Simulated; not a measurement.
# C3H8Sn: a spread of methods and bases, part 2 of 2

Gaussian basis; the settings change from run to run. The steps go on from the part before.

### 6 BHLYP/def2-TZVPP

Options: atoms shaken by 0.08 Å, finite nuclei.

in.yaml

```yaml
crystal:
  periodic: [false, false, false]
  atoms:
    - {symbol: C, position_ang: [-0.312911, 2.149370, -0.080108]}
    - {symbol: C, position_ang: [-0.513123, 1.048757, 0.563093]}
    - {symbol: C, position_ang: [0.700314, -0.030432, 0.496988]}
    - {symbol: Sn, position_ang: [0.101000, -1.816477, -0.572157]}
    - {symbol: H, position_ang: [0.457947, 2.392255, -0.821514]}
    - {symbol: H, position_ang: [-1.115035, 2.814334, -0.043052]}
    - {symbol: H, position_ang: [-1.288180, 0.874183, 1.101238]}
    - {symbol: H, position_ang: [1.032375, -0.633516, 1.486754]}
    - {symbol: H, position_ang: [1.642572, 0.185034, 0.239169]}
    - {symbol: H, position_ang: [-0.147738, -1.322052, -2.207403]}
    - {symbol: H, position_ang: [-1.400275, -2.300297, -0.000658]}
    - {symbol: H, position_ang: [1.098396, -3.122398, -0.382180]}
basis:
  gaussian: {orbitals: def2-TZVPP, nuclear_model: gaussian}
hamiltonian: {xc: {name: BHLYP}}
output: {forces: true}
```

Run with:

```console
> dft run in.yaml --threads 2 --pin off --events-out ev --progress --plain --max-ram 32768MiB --backend cpu
```

Log, cut to the lines that bear on the results:

```text
Functional definition: BHLYP
  name "BHLYP"
  cite "Becke, J. Chem. Phys. 98, 1372 (1993) doi:10.1063/1.464304"
  cite "Becke, Phys. Rev. A 38, 3098 (1988) doi:10.1103/PhysRevA.38.3098"
  cite "Lee, Yang & Parr, Phys. Rev. B 37, 785 (1988) doi:10.1103/PhysRevB.37.785"
[...]
1619 factors; their error is unknown
[...]
mean field -9067.28103628 eV, -333.2164320594 hartree, gradient 2.5e-5 eV, S^2 0.000000; 0 other end points of the search recorded, 0 dependent functions left out
[...]
reference -9067.28125246 eV, -333.2164400039 hartree; 24, 24 occupied and 231, 231 virtual orbitals, 1619 factors
Total energy: -9067.28125246 eV, -333.2164400039 hartree
Atom 0 at    -0.312911     2.149370    -0.080108 Å, force    -0.194291     1.138391    -1.718884 eV/Å
Atom 1 at    -0.513123     1.048757     0.563093 Å, force     9.036862    -2.071676    -2.652946 eV/Å
Atom 2 at     0.700314    -0.030432     0.496988 Å, force    -4.159997    -2.928485     3.768138 eV/Å
Atom 3 at     0.101000    -1.816477    -0.572157 Å, force    -0.559226     1.081691    -0.778987 eV/Å
Atom 4 at     0.457947     2.392255    -0.821514 Å, force    -0.150286    -0.411913     0.981365 eV/Å
Atom 5 at    -1.115035     2.814334    -0.043052 Å, force    -0.871025     1.333371    -0.115672 eV/Å
Atom 6 at    -1.288180     0.874183     1.101238 Å, force    -4.616526    -1.251747     3.334429 eV/Å
Atom 7 at     1.032375    -0.633516     1.486754 Å, force    -1.639132     1.868376    -1.447258 eV/Å
Atom 8 at     1.642572     0.185034     0.239169 Å, force     2.791671     2.093525    -1.727297 eV/Å
Atom 9 at    -0.147738    -1.322052    -2.207403 Å, force     0.153939    -0.300014     0.152277 eV/Å
Atom 10 at    -1.400275    -2.300297    -0.000658 Å, force    -0.407937    -0.085591     0.209746 eV/Å
Atom 11 at     1.098396    -3.122398    -0.382180 Å, force     0.615948    -0.465927    -0.004912 eV/Å
Dipole moment:     0.098908     0.070907     0.088916 e Å
```

It took 13 s on 2 threads, shared host; peak memory 0.79 GiB.

Largest force 9.643 eV/Å, dipole 0.72 D.

### 7 LC-wPBE/def2-SVP

Set apart from the defaults: charge -1, multiplicity 2, restricted open-shell orbitals, the search for lower states set to full.

in.yaml

```yaml
crystal:
  periodic: [false, false, false]
  atoms:
    - {symbol: C, position_ang: [-0.307454, 2.071276, -0.123933]}
    - {symbol: C, position_ang: [-0.369888, 0.952460, 0.590785]}
    - {symbol: C, position_ang: [0.654794, -0.116336, 0.612008]}
    - {symbol: Sn, position_ang: [0.003122, -1.810965, -0.566719]}
    - {symbol: H, position_ang: [0.550121, 2.297939, -0.750202]}
    - {symbol: H, position_ang: [-1.111564, 2.796851, -0.106551]}
    - {symbol: H, position_ang: [-1.256051, 0.774970, 1.198420]}
    - {symbol: H, position_ang: [0.834075, -0.489458, 1.622904]}
    - {symbol: H, position_ang: [1.605019, 0.221950, 0.194068]}
    - {symbol: H, position_ang: [-0.082772, -1.335745, -2.203985]}
    - {symbol: H, position_ang: [-1.543335, -2.305566, -0.033905]}
    - {symbol: H, position_ang: [1.100934, -3.112476, -0.398989]}
basis:
  gaussian: {orbitals: def2-SVP}
total_charge: -1
magnetization: {spin_polarized: false, initial_magnetization: 1}
hamiltonian: {xc: {name: LC-wPBE}}
scf: {lower_state_search: full}
output: {forces: true}
```

Same command.

Log, cut to the lines that bear on the results:

```text
Functional definition: LC-wPBE
  name "LC-wPBE"
  cite "Vydrov & Scuseria, J. Chem. Phys. 125, 234109 (2006) doi:10.1063/1.2409292"
  cite "Heyd & Scuseria, J. Chem. Phys. 120, 7274 (2004) doi:10.1063/1.1668634"
  cite "Ernzerhof & Perdew, J. Chem. Phys. 109, 3313 (1998) doi:10.1063/1.476928"
  cite "Perdew, Burke & Ernzerhof, Phys. Rev. Lett. 77, 3865 (1996) doi:10.1103/PhysRevLett.77.3865"
  parent pbe
[...]
1229 factors; their error is unknown
407 factors; integrals over basis functions are off by at most 2.1e-5 eV
[...]
mean field -9065.89933168 eV, -333.1656553519 hartree, gradient 1.4e-5 eV, S^2 0.750000; 11 other end points of the search recorded, 0 dependent functions left out
[...]
reference -9065.89933169 eV, -333.1656553522 hartree; 25, 24 occupied and 83, 84 virtual orbitals, 1229 factors
Total energy: -9065.89933169 eV, -333.1656553522 hartree
[...]
Atom 2 at     0.654794    -0.116336     0.612008 Å, force    -1.065900     2.079769     0.991675 eV/Å
Atom 3 at     0.003122    -1.810965    -0.566719 Å, force     0.308337    -0.685555    -0.628915 eV/Å
Atom 4 at     0.550121     2.297939    -0.750202 Å, force     0.331143     0.194593    -0.112503 eV/Å
Atom 5 at    -1.111564     2.796851    -0.106551 Å, force    -0.362544     0.254552    -0.182864 eV/Å
Atom 6 at    -1.256051     0.774970     1.198420 Å, force    -0.287283    -0.138204     0.205094 eV/Å
Atom 7 at     0.834075    -0.489458     1.622904 Å, force     0.066847    -0.278669     0.078913 eV/Å
Atom 8 at     1.605019     0.221950     0.194068 Å, force     0.219056    -0.039294    -0.158649 eV/Å
Atom 9 at    -0.082772    -1.335745    -2.203985 Å, force    -0.133776    -0.178799    -0.150927 eV/Å
Atom 10 at    -1.543335    -2.305566    -0.033905 Å, force    -0.045412    -0.079475     0.034073 eV/Å
Atom 11 at     1.100934    -3.112476    -0.398989 Å, force    -0.072026    -0.807991    -0.331590 eV/Å
Dipole moment:     0.110863    -0.633002     0.066781 e Å
```

Wall time 36 s (2 threads, shared host).

Largest force 3.486 eV/Å.

### 8 revPBE0/STO-3G

in.yaml: that of step 7 with these lines changed.

```diff
@@ -16,7 +16,3 @@
 basis:
-  gaussian: {orbitals: def2-SVP}
-total_charge: -1
-magnetization: {spin_polarized: false, initial_magnetization: 1}
-hamiltonian: {xc: {name: LC-wPBE}}
-scf: {lower_state_search: full}
-output: {forces: true}
+  gaussian: {orbitals: STO-3G}
+hamiltonian: {xc: {name: revPBE0}}
```

Same command.

Log:

```text
Functional definition: revPBE0
  name "revPBE0"
  cite "Zhang & Yang, Phys. Rev. Lett. 80, 890 (1998) doi:10.1103/PhysRevLett.80.890"
  cite "Adamo & Barone, J. Chem. Phys. 110, 6158 (1999) doi:10.1063/1.478522"
  cite "Perdew, Burke & Ernzerhof, Phys. Rev. Lett. 77, 3865 (1996) doi:10.1103/PhysRevLett.77.3865"
  parameter a = 0.25
  parameter kappa = 1.245
  parameter beta = 0.06672455060314922
  exchange = (1 - a)*pbe_x(kappa = kappa, mu = beta*pi^2/3) + a*exact_x
  correlation = pbe_c(beta = beta)
679 factors; integrals over basis functions are off by at most 4.5e-5 eV
mean field evaluation 1: about -165524.1085 eV, gradient 9.7e0 eV
mean field evaluation 2: about -165524.2373 eV, gradient 9.6e0 eV
mean field evaluation 4: about -165524.5253 eV, gradient 3.6e-1 eV
mean field evaluation 8: about -165524.3982 eV, gradient 2.1e-2 eV
mean field -165524.39821770 eV, -6082.9094380336 hartree, gradient 6.6e-5 eV, S^2 0.000000; 0 other end points of the search recorded, 0 dependent functions left out
reference -165524.39824169 eV, -6082.9094389153 hartree; 38, 38 occupied and 12, 12 virtual orbitals, 679 factors
Total energy: -165524.39824169 eV, -6082.9094389153 hartree
```

It took 2.3 s on 2 threads, shared host.

### 9 revPBE/def2-TZVP

Set apart from the defaults: multiplicity 3, restricted open-shell orbitals, the search for lower states set to off.

in.yaml: that of step 8 with these lines changed.

```diff
@@ -16,3 +16,5 @@
 basis:
-  gaussian: {orbitals: STO-3G}
-hamiltonian: {xc: {name: revPBE0}}
+  gaussian: {orbitals: def2-TZVP}
+magnetization: {spin_polarized: false, initial_magnetization: 2}
+hamiltonian: {xc: {name: revPBE}}
+scf: {lower_state_search: off}
```

Launched as before.

Log, cut to the lines that bear on the results:

```text
Functional definition: revPBE
  name "revPBE"
  cite "Zhang & Yang, Phys. Rev. Lett. 80, 890 (1998) doi:10.1103/PhysRevLett.80.890"
  cite "Perdew, Burke & Ernzerhof, Phys. Rev. Lett. 77, 3865 (1996) doi:10.1103/PhysRevLett.77.3865"
[...]
1280 factors; their error is unknown
[...]
mean field -9068.94914421 eV, -333.2777338952 hartree, gradient 1.4e-6 eV, S^2 2.000000; 0 other end points of the search recorded, 0 dependent functions left out
reference -9068.94921893 eV, -333.2777366412 hartree; 25, 23 occupied and 166, 168 virtual orbitals, 1280 factors
Total energy: -9068.94921893 eV, -333.2777366412 hartree
Checks for a lower state left out: stability, starts, cluster_reference, orbital_swaps, neighbouring_geometries, increment
```

Run time: 6.5 s. Hardware: 2 threads, shared host.

### 10 PBE0-DH/STO-3G

in.yaml: that of step 9 with these lines changed.

```diff
@@ -16,5 +16,4 @@
 basis:
-  gaussian: {orbitals: def2-TZVP}
-magnetization: {spin_polarized: false, initial_magnetization: 2}
-hamiltonian: {xc: {name: revPBE}}
-scf: {lower_state_search: off}
+  gaussian: {orbitals: STO-3G}
+hamiltonian: {xc: {name: PBE0-DH}}
+output: {forces: true}
```

Launched as before.

Log, cut to the lines that bear on the results:

```text
Functional definition: PBE0-DH
  name "PBE0-DH"
  cite "Brémond & Adamo, J. Chem. Phys. 135, 024106 (2011) doi:10.1063/1.3604569"
  cite "Perdew, Burke & Ernzerhof, Phys. Rev. Lett. 77, 3865 (1996) doi:10.1103/PhysRevLett.77.3865"
[...]
679 factors; integrals over basis functions are off by at most 4.5e-5 eV
[...]
mean field -165513.87821368 eV, -6082.5228350168 hartree, gradient 3.4e-6 eV, S^2 0.000000; 0 other end points of the search recorded, 0 dependent functions left out
21 core orbitals not correlated: weight in the atoms' cores, before any rotation towards them, 1.000 or more for the frozen orbitals, at most 0.000 for the correlated occupied ones
reference -165513.87822654 eV, -6082.5228354893 hartree; 17, 17 occupied and 12, 12 virtual orbitals, 679 factors
second order -7.40062664 eV of doubles, -0.00000000 eV of singles
[...]
Atom 2 at     0.654794    -0.116336     0.612008 Å, force     0.431676    -1.744962    -0.635206 eV/Å
Atom 3 at     0.003122    -1.810965    -0.566719 Å, force    -0.278775    -0.615838    -0.436990 eV/Å
Atom 4 at     0.550121     2.297939    -0.750202 Å, force     0.095679     0.083189    -0.095178 eV/Å
Atom 5 at    -1.111564     2.796851    -0.106551 Å, force    -0.143570     0.186676    -0.046635 eV/Å
Atom 6 at    -1.256051     0.774970     1.198420 Å, force    -0.182972    -0.062795     0.159336 eV/Å
Atom 7 at     0.834075    -0.489458     1.622904 Å, force     0.029557     0.213268     0.143217 eV/Å
Atom 8 at     1.605019     0.221950     0.194068 Å, force     0.013405     0.205443     0.127426 eV/Å
Atom 9 at    -0.082772    -1.335745    -2.203985 Å, force     0.074283    -0.341380     1.153056 eV/Å
Atom 10 at    -1.543335    -2.305566    -0.033905 Å, force     1.113096     0.365815    -0.361182 eV/Å
Atom 11 at     1.100934    -3.112476    -0.398989 Å, force    -0.768976     0.981901    -0.096803 eV/Å
Dipole moment:     0.035853    -0.160140     0.007619 e Å
```

It took 6.5 s on 2 threads, shared host.

Largest force 1.906 eV/Å, dipole 0.79 D.

### 11 The runs in one table

```csv
level,charge,multiplicity,geometry,functions,energy (eV),time
wPBEh/ANO-RCC-VTZP,0,1,relaxed,270,-171299.310,20 s
B3LYP5/def2-SVP,0,3,shaken,108,-9056.753,11 s
B3LYP5/def2-SVPD,1,2,relaxed,156,-9057.873,12 s
wB97X/def2-TZVPD,0,1,shaken,239,-9072.998,84 s
BHLYP/def2-TZVPP,0,1,shaken,255,-9067.281,13 s
LC-wPBE/def2-SVP,-1,2,relaxed,108,-9065.899,36 s
revPBE0/STO-3G,0,1,relaxed,50,-165524.398,2.3 s
revPBE/def2-TZVP,0,3,relaxed,191,-9068.949,6.5 s
PBE0-DH/STO-3G,0,1,relaxed,50,-165514.803,6.5 s
```

### 12 What came out

This closing draws on all 2 parts.

| quantity | value |
| --- | --- |
| runs | 9 |
| quickest | revPBE0/STO-3G, 2.3 s |
| slowest | wB97X/def2-TZVPD, 84 s |
| spread of total energies, same state and geometry | 5784.5 eV |

In words: Run time spans a factor of 37, from revPBE0/STO-3G to wB97X/def2-TZVPD. The jobs differ in tasks and options as well as level. The totals spread over 5785 eV; they can't be compared across methods or bases. At the PBE0-D4/def2-TZVP geometry and in the same state, runs without warnings or point charges leave forces up to 1.91 eV/Å (PBE0-DH/STO-3G), against 9.6 eV/Å where the atoms were moved.
